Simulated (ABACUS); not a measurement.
MoRh under changes of volume

One of the cells (15.015 Å³/atom); the others are scaled copies at fixed shape and fractional positions:

```
CELL_PARAMETERS angstrom
2.79543 0.00000 0.00000
-1.39772 2.42092 0.00000
0.00000 0.00000 4.43737
ATOMIC_POSITIONS crystal
Rh 0.33333 0.66667 0.00000
Mo 0.00000 0.00000 0.50000
```

The cell comes from a database or a generator and needn't be the stable form of this composition.

- Program: ABACUS 3.10.1
- Functional: PBEsol
- Potentials or basis: PseudoDojo NC SR 0.4.1 PBEsol standard
- Cutoff: 1211 eV
- Density cutoff: 4844 eV
- Basis: plane waves
- k mesh: 11 × 11 × 6
- Occupations: fermi-dirac, width 0.05 eV
- Spin: no spin polarisation

```tsv
volume (Å³/atom)	energy over the lowest point (meV/atom)	pressure (GPa)
14.114	2.22	4.3
14.414	0.00	-1.8
14.715	?	?
15.015	27.37	-12.3
15.315	54.63	-16.6
15.616	89.59	-20.5
15.916	131.36	-23.9
```

**Question.** What does the run at 14.715 Å³/atom give?

**Answer.** Energy over the lowest point 8.79 meV/atom; pressure -7.4 GPa.

Worked out: A Birch-Murnaghan fit of order 3 (a polynomial in V^(-2/3)) to the other rows has its minimum at 14.32 Å³/atom with B0 = V·E''(V) = 290 GPa and B' = 4.7 at fixed shape and positions, which overstates the stiffness. It gives 8.82 meV/atom at 14.715 Å³/atom, against the run's 8.79, and -dE/dV = -7.4 GPa, against -7.4.

Energies are extrapolated to zero smearing.

Run times: 7 timed runs behind this (PBEsol equation of state; inputs of 2 atoms) needed 16 to 30 s of wall time each (median 16 s), on 4 MPI ranks of AMD EPYC 7R43 (Zen 3). Launch command: `OMP_NUM_THREADS=1 mpirun -np 4 abacus > log`. The hosts were shared with other jobs.
